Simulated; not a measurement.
**C2H7AlOSi: one molecule under many settings**

How do the results and run time of C2H7AlOSi respond when the settings are drawn wide?

Computed with an electronic-structure code, Gaussian basis. Level: the settings change from run to run.

## 1. The relaxed structure

The geometry comes from an earlier relaxation with PBE0-D4 in a triple-zeta def2 set; it is a stationary point, not always the lowest conformer.

SMILES `[CH3][Al]1[O][CH]1[SiH3]`, 12 atoms, charge 0, spin multiplicity 1.

Atoms are counted from 1 here; the program's logs count them from 0.

Bond lengths: C1–Al2 1.931 Å, C1–H6 1.093 Å, C1–H7 1.091 Å, C1–H8 1.093 Å, Al2–O3 1.707 Å, Al2–C4 1.887 Å, O3–C4 1.510 Å, C4–Si5 1.856 Å, C4–H9 1.093 Å, Si5–H10 1.493 Å, Si5–H11 1.491 Å, Si5–H12 1.491 Å. Angles: Al2–C1–H6 110.0°, Al2–C1–H7 112.0°, Al2–C1–H8 110.3°, H6–C1–H7 108.3°, H6–C1–H8 107.7°, H7–C1–H8 108.4°, C1–Al2–O3 141.0°, C1–Al2–C4 169.7°, O3–Al2–C4 49.4°, Al2–O3–C4 71.6°, Al2–C4–O3 59.1°, Al2–C4–Si5 122.4°, Al2–C4–H9 120.1°, O3–C4–Si5 113.5°, O3–C4–H9 111.7°, Si5–C4–H9 115.1°, C4–Si5–H10 109.2°, C4–Si5–H11 109.5° and more.

## 2. r2SCAN50/pcseg-2

Set apart from the defaults: a grid of angular degree 11, finite nuclei, the search for lower states set to off.

in.yaml reads:

```yaml
crystal:
  periodic: [false, false, false]
  atoms:
    - {symbol: C, position_ang: [-2.587587, -0.784570, 0.155528]}
    - {symbol: Al, position_ang: [-0.760037, -0.258511, 0.489196]}
    - {symbol: O, position_ang: [0.695583, -0.864108, 1.142338]}
    - {symbol: C, position_ang: [0.934906, 0.550386, 0.672479]}
    - {symbol: Si, position_ang: [2.137412, 0.668100, -0.736377]}
    - {symbol: H, position_ang: [-2.613569, -1.626079, -0.541878]}
    - {symbol: H, position_ang: [-3.176528, 0.030484, -0.268255]}
    - {symbol: H, position_ang: [-3.063951, -1.108874, 1.084317]}
    - {symbol: H, position_ang: [1.132643, 1.226247, 1.508257]}
    - {symbol: H, position_ang: [1.654511, -0.181572, -1.865103]}
    - {symbol: H, position_ang: [2.208095, 2.078273, -1.214408]}
    - {symbol: H, position_ang: [3.515422, 0.215024, -0.392193]}
basis:
  gaussian: {orbitals: pcseg-2, final_grid: {core_spheres: 5, valence_spheres: 4, degree: 11}, nuclear_model: gaussian}
hamiltonian: {xc: {name: r2SCAN50}}
scf: {lower_state_search: off}
output: {forces: true}
```

Run with:

```bash
> dft run in.yaml --threads 4 --pin off --events-out ev --progress --plain --max-ram 10444MiB
```

Output, shortened:

```text
Functional definition: r2SCAN50
  name "r2SCAN50"
  cite "Bursch, Neugebauer, Ehlert & Grimme, J. Chem. Phys. 156, 134105 (2022) doi:10.1063/5.0086040"
  cite "Furness, Kaplan, Ning, Perdew & Sun, J. Phys. Chem. Lett. 11, 8208 (2020) doi:10.1021/acs.jpclett.0c02405"
  cite "Furness, Kaplan, Ning, Perdew & Sun, J. Phys. Chem. Lett. 11, 9248 (2020) doi:10.1021/acs.jpclett.0c03077"
  parent r2scan
[...]
1523 factors; their error is unknown
[...]
mean field -18705.95147190 eV, -687.4310372431 hartree, gradient 3.6e-6 eV, S^2 0.000000; 0 other end points of the search recorded, 0 dependent functions left out
[...]
reference -18705.95148954 eV, -687.4310378912 hartree; 27, 27 occupied and 229, 229 virtual orbitals, 1523 factors
Total energy: -18705.95148954 eV, -687.4310378912 hartree
Atom 0 at    -2.587587    -0.784570     0.155528 Å, force    -0.041197    -0.051094     0.014070 eV/Å
Atom 1 at    -0.760037    -0.258511     0.489196 Å, force     0.541782    -0.169356     0.233630 eV/Å
Atom 2 at     0.695583    -0.864108     1.142338 Å, force    -0.435642     0.623961    -0.405101 eV/Å
Atom 3 at     0.934906     0.550386     0.672479 Å, force    -0.144569    -0.188570     0.113468 eV/Å
Atom 4 at     2.137412     0.668100    -0.736377 Å, force     0.030664    -0.029264     0.057385 eV/Å
Atom 5 at    -2.613569    -1.626079    -0.541878 Å, force     0.020302     0.260801     0.202901 eV/Å
Atom 6 at    -3.176528     0.030484    -0.268255 Å, force     0.128533    -0.257835     0.113147 eV/Å
Atom 7 at    -3.063951    -1.108874     1.084317 Å, force     0.131677     0.117292    -0.268500 eV/Å
Atom 8 at     1.132643     1.226247     1.508257 Å, force    -0.052913    -0.283742    -0.261373 eV/Å
Atom 9 at     1.654511    -0.181572    -1.865103 Å, force     0.067506     0.128091     0.180351 eV/Å
Atom 10 at     2.208095     2.078273    -1.214408 Å, force    -0.010678    -0.220445     0.076948 eV/Å
Atom 11 at     3.515422     0.215024    -0.392193 Å, force    -0.235466     0.070161    -0.056926 eV/Å
Dipole moment:    -0.841999     0.139850    -0.093297 e Å
Checks for a lower state left out: stability, starts, cluster_reference, orbital_swaps, neighbouring_geometries, increment
```

Wall time 3.8 s (4 threads of Arm Neoverse V1, shared host); peak memory 0.71 GiB.

Largest force 0.862 eV/Å, dipole 4.12 D.

## 3. PBE/cc-pVTZ-DK

Options: high accuracy.

Changes to in.yaml since step 2:

```diff
@@ -16,5 +16,4 @@
 basis:
-  gaussian: {orbitals: pcseg-2, final_grid: {core_spheres: 5, valence_spheres: 4, degree: 11}, nuclear_model: gaussian}
-hamiltonian: {xc: {name: r2SCAN50}}
-scf: {lower_state_search: off}
-output: {forces: true}
+  gaussian: {orbitals: cc-pVTZ-DK}
+hamiltonian: {xc: {name: PBE}}
+accuracy: high
```

Launched as before.

Output:

```text
Functional definition: PBE
  name "PBE"
  cite "Perdew, Burke & Ernzerhof, Phys. Rev. Lett. 77, 3865 (1996) doi:10.1103/PhysRevLett.77.3865"
  parent pbe
  parameter kappa = 0.804
  parameter beta = 0.06672455060314922
  exchange = pbe_x(kappa = kappa, mu = beta*pi^2/3)
  correlation = pbe_c(beta = beta)
4627 factors; integrals over basis functions are off by at most 1.9e-8 eV
mean field evaluation 1: about -18709.3447 eV, gradient 9.3e1 eV
mean field evaluation 2: about -18595.3486 eV, gradient 2.1e2 eV
mean field evaluation 4: about -18728.6457 eV, gradient 1.2e1 eV
mean field evaluation 8: about -18728.9745 eV, gradient 3.6e-1 eV
mean field evaluation 16: about -18728.9666 eV, gradient 7.6e-5 eV
mean field -18728.96664349 eV, -688.2768291988 hartree, gradient 9.1e-9 eV, S^2 0.000000; 0 other end points of the search recorded, 0 dependent functions left out
reference -18728.96664855 eV, -688.2768293848 hartree; 27, 27 occupied and 229, 229 virtual orbitals, 4627 factors
Total energy: -18728.96664855 eV, -688.2768293848 hartree
Relativity: scalar
```

Wall time 15 s (4 threads of Arm Neoverse V1, shared host); peak memory 1.7 GiB.

## 4. PBE0-DH/cc-pVTZ-DK

This run has unrestricted orbitals.

Changes to in.yaml since step 3:

```diff
@@ -17,3 +17,3 @@
   gaussian: {orbitals: cc-pVTZ-DK}
-hamiltonian: {xc: {name: PBE}}
-accuracy: high
+magnetization: {spin_polarized: true, initial_magnetization: 0}
+hamiltonian: {xc: {name: PBE0-DH}}
```

The command is unchanged.

Output, shortened:

```text
Functional definition: PBE0-DH
  name "PBE0-DH"
  cite "Brémond & Adamo, J. Chem. Phys. 135, 024106 (2011) doi:10.1063/1.3604569"
  cite "Perdew, Burke & Ernzerhof, Phys. Rev. Lett. 77, 3865 (1996) doi:10.1103/PhysRevLett.77.3865"
[...]
1470 factors; integrals over basis functions are off by at most 1.0e-3 eV
[...]
mean field -18726.05186856 eV, -688.1697131958 hartree, gradient 9.9e-6 eV, S^2 0.000000; 0 other end points of the search recorded, 0 dependent functions left out
13 core orbitals not correlated: weight in the atoms' cores, before any rotation towards them, 1.000 or more for the frozen orbitals, at most 0.000 for the correlated occupied ones
reference -18726.05189426 eV, -688.1697141402 hartree; 14, 14 occupied and 229, 229 virtual orbitals, 1470 factors
second order -26.48284051 eV of doubles, -0.00000000 eV of singles
Total energy: -18729.36224933 eV, -688.2913674450 hartree
Relativity: scalar
```

Run time: 8.5 s. Hardware: 4 threads of Arm Neoverse V1, shared host; peak memory 0.82 GiB.

⟨S²⟩ 0.000.

## 5. B3LYP5/def2-TZVPD

Set apart from the defaults: atoms shaken by 0.03 Å.

in.yaml reads:

```yaml
crystal:
  periodic: [false, false, false]
  atoms:
    - {symbol: C, position_ang: [-2.580843, -0.783604, 0.153753]}
    - {symbol: Al, position_ang: [-0.797525, -0.245970, 0.516371]}
    - {symbol: O, position_ang: [0.697608, -0.832451, 1.109757]}
    - {symbol: C, position_ang: [0.957819, 0.528089, 0.655873]}
    - {symbol: Si, position_ang: [2.145202, 0.683101, -0.747784]}
    - {symbol: H, position_ang: [-2.618479, -1.650919, -0.526643]}
    - {symbol: H, position_ang: [-3.203982, 0.007464, -0.258800]}
    - {symbol: H, position_ang: [-3.092393, -1.130237, 1.086178]}
    - {symbol: H, position_ang: [1.089210, 1.221635, 1.565164]}
    - {symbol: H, position_ang: [1.651126, -0.221986, -1.852072]}
    - {symbol: H, position_ang: [2.186421, 2.050548, -1.247280]}
    - {symbol: H, position_ang: [3.523619, 0.248391, -0.393298]}
basis:
  gaussian: {orbitals: def2-TZVPD}
hamiltonian: {xc: {name: B3LYP5}}
output: {forces: true}
```

The command is unchanged.

Output, shortened:

```text
Functional definition: B3LYP5
  name "B3LYP5"
  cite "Stephens, Devlin, Chabalowski & Frisch, J. Phys. Chem. 98, 11623 (1994) doi:10.1021/j100096a001"
  cite "Becke, Phys. Rev. A 38, 3098 (1988) doi:10.1103/PhysRevA.38.3098"
  cite "Lee, Yang & Parr, Phys. Rev. B 37, 785 (1988) doi:10.1103/PhysRevB.37.785"
  cite "Vosko, Wilk & Nusair, Can. J. Phys. 58, 1200 (1980) doi:10.1139/p80-159"
[...]
1458 factors; their error is unknown
[...]
mean field -18707.08599897 eV, -687.4727303437 hartree, gradient 2.0e-5 eV, S^2 0.000000; 0 other end points of the search recorded, 0 dependent functions left out
[...]
reference -18707.08634317 eV, -687.4727429929 hartree; 27, 27 occupied and 236, 236 virtual orbitals, 1458 factors
Total energy: -18707.08634317 eV, -687.4727429929 hartree
Atom 0 at    -2.580843    -0.783604     0.153753 Å, force    -1.099732    -0.857512     0.538876 eV/Å
[...]
Atom 2 at     0.697608    -0.832451     1.109757 Å, force    -0.182301    -1.328840     0.388556 eV/Å
Atom 3 at     0.957819     0.528089     0.655873 Å, force    -0.470870     1.832181     1.327974 eV/Å
Atom 4 at     2.145202     0.683101    -0.747784 Å, force     0.025623    -0.743813    -0.196578 eV/Å
Atom 5 at    -2.618479    -1.650919    -0.526643 Å, force     0.101452     0.303306     0.087713 eV/Å
Atom 6 at    -3.203982     0.007464    -0.258800 Å, force     0.044189     0.084237    -0.113113 eV/Å
Atom 7 at    -3.092393    -1.130237     1.086178 Å, force     0.387614     0.254621    -0.515108 eV/Å
Atom 8 at     1.089210     1.221635     1.565164 Å, force     0.087867    -0.728896    -1.367147 eV/Å
Atom 9 at     1.651126    -0.221986    -1.852072 Å, force     0.172241     0.235978     0.207484 eV/Å
Atom 10 at     2.186421     2.050548    -1.247280 Å, force     0.019674     0.514901    -0.164689 eV/Å
Atom 11 at     3.523619     0.248391    -0.393298 Å, force     0.026712     0.024412    -0.047618 eV/Å
Dipole moment:    -0.847711     0.089112    -0.020583 e Å
```

It took 6.5 s on 4 threads of Arm Neoverse V1, shared host; peak memory 0.82 GiB.

Largest force 2.311 eV/Å, dipole 4.10 D.

## 6. revPBE0/cc-pVTZ-DK

Set apart from the defaults: charge -1, multiplicity 2, atoms shaken by 0.03 Å, D4 dispersion, high accuracy.

in.yaml reads:

```yaml
crystal:
  periodic: [false, false, false]
  atoms:
    - {symbol: C, position_ang: [-2.536456, -0.797831, 0.160746]}
    - {symbol: Al, position_ang: [-0.795217, -0.287857, 0.501516]}
    - {symbol: O, position_ang: [0.734808, -0.832486, 1.141689]}
    - {symbol: C, position_ang: [0.957964, 0.511441, 0.691426]}
    - {symbol: Si, position_ang: [2.123540, 0.670347, -0.704990]}
    - {symbol: H, position_ang: [-2.579245, -1.641594, -0.512476]}
    - {symbol: H, position_ang: [-3.168547, 0.026292, -0.280101]}
    - {symbol: H, position_ang: [-2.995687, -1.153389, 1.065033]}
    - {symbol: H, position_ang: [1.119841, 1.194049, 1.530050]}
    - {symbol: H, position_ang: [1.685054, -0.180024, -1.849373]}
    - {symbol: H, position_ang: [2.186309, 2.075238, -1.214099]}
    - {symbol: H, position_ang: [3.526121, 0.216307, -0.374403]}
basis:
  gaussian: {orbitals: cc-pVTZ-DK}
total_charge: -1
magnetization: {spin_polarized: true, initial_magnetization: 1}
hamiltonian: {xc: {name: revPBE0}, dispersion: d4}
accuracy: high
```

Same command.

Output, shortened:

```text
Functional definition: revPBE0
  name "revPBE0"
  cite "Zhang & Yang, Phys. Rev. Lett. 80, 890 (1998) doi:10.1103/PhysRevLett.80.890"
  cite "Adamo & Barone, J. Chem. Phys. 110, 6158 (1999) doi:10.1063/1.478522"
  cite "Perdew, Burke & Ernzerhof, Phys. Rev. Lett. 77, 3865 (1996) doi:10.1103/PhysRevLett.77.3865"
[...]
4617 factors; integrals over basis functions are off by at most 1.8e-8 eV
[...]
mean field -18736.45585610 eV, -688.5520526859 hartree, gradient 7.3e-8 eV, S^2 0.753795; 3 other end points of the search recorded, 0 dependent functions left out
reference -18736.45586074 eV, -688.5520528563 hartree; 28, 27 occupied and 228, 229 virtual orbitals, 4617 factors
Total energy: -18737.11213490 eV, -688.5761704868 hartree
Relativity: scalar
```

Wall time 41 s (4 threads of Arm Neoverse V1, shared host); peak memory 2.2 GiB.

⟨S²⟩ 0.754.

[end of part 1 of 2]
